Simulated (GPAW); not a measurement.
Here is a GPAW 26.7.0 calculation.

run.py

```python
from ase import Atoms
from ase.dft.bandgap import bandgap
from ase.io import write
from gpaw import GPAW, PW

atoms = Atoms(['Pb', 'Cd', 'S', 'S'],
              cell=[[2.039287189, 1.1773830075, 6.6225889442],
                    [-2.039287189, 1.1773830075, 6.6225889442],
                    [0.0, -2.3547660151, 6.6225889442]],
              scaled_positions=[[0.5, 0.5, 0.5],
                                [0.0, 0.0, 0.0],
                                [0.258722, 0.258722, 0.258722],
                                [0.741278, 0.741278, 0.741278]],
              pbc=True)

calc = GPAW(mode=PW(600),
            xc='TB09',
            kpts={'size': (6, 6, 6), 'gamma': True},
            occupations={'name': 'fermi-dirac', 'width': 0.05},
            nbands=32,
            convergence={'density': 1e-05, 'energy': 1e-05},
            eigensolver='cg',
            maxiter=150,
            txt='gpaw.txt')
atoms.calc = calc
energy = atoms.get_potential_energy()
calc.write('gs.gpw')
write('result.traj', atoms)
print('Fermi level:', round(calc.get_fermi_level(), 4), 'eV')
print(f'Gap: {bandgap(calc)[0]:.4f} eV, direct: {bandgap(calc, direct=True)[0]:.4f} eV')
```

Potentials or basis: GPAW PAW data sets for LDA (gpaw-data 1.2.1), pw.

Run with:

```console
$ OMP_NUM_THREADS=1 python run.py
```

Question: Estimate the band gap on the k mesh.

Answer: 1.72 eV, indirect (least direct gap 1.92 eV).

Caveat: a model potential gives levels but no total energy; spin-orbit coupling is left out, which as a rule narrows the gap of such compounds by several tenths of an eV. A k mesh can miss the band edges.

Cost: a run of the TB-mBJ single point behind this (4 atoms in its input) took 11 min of wall time on one thread of Arm Neoverse V2. The host was shared, so the time is rough.
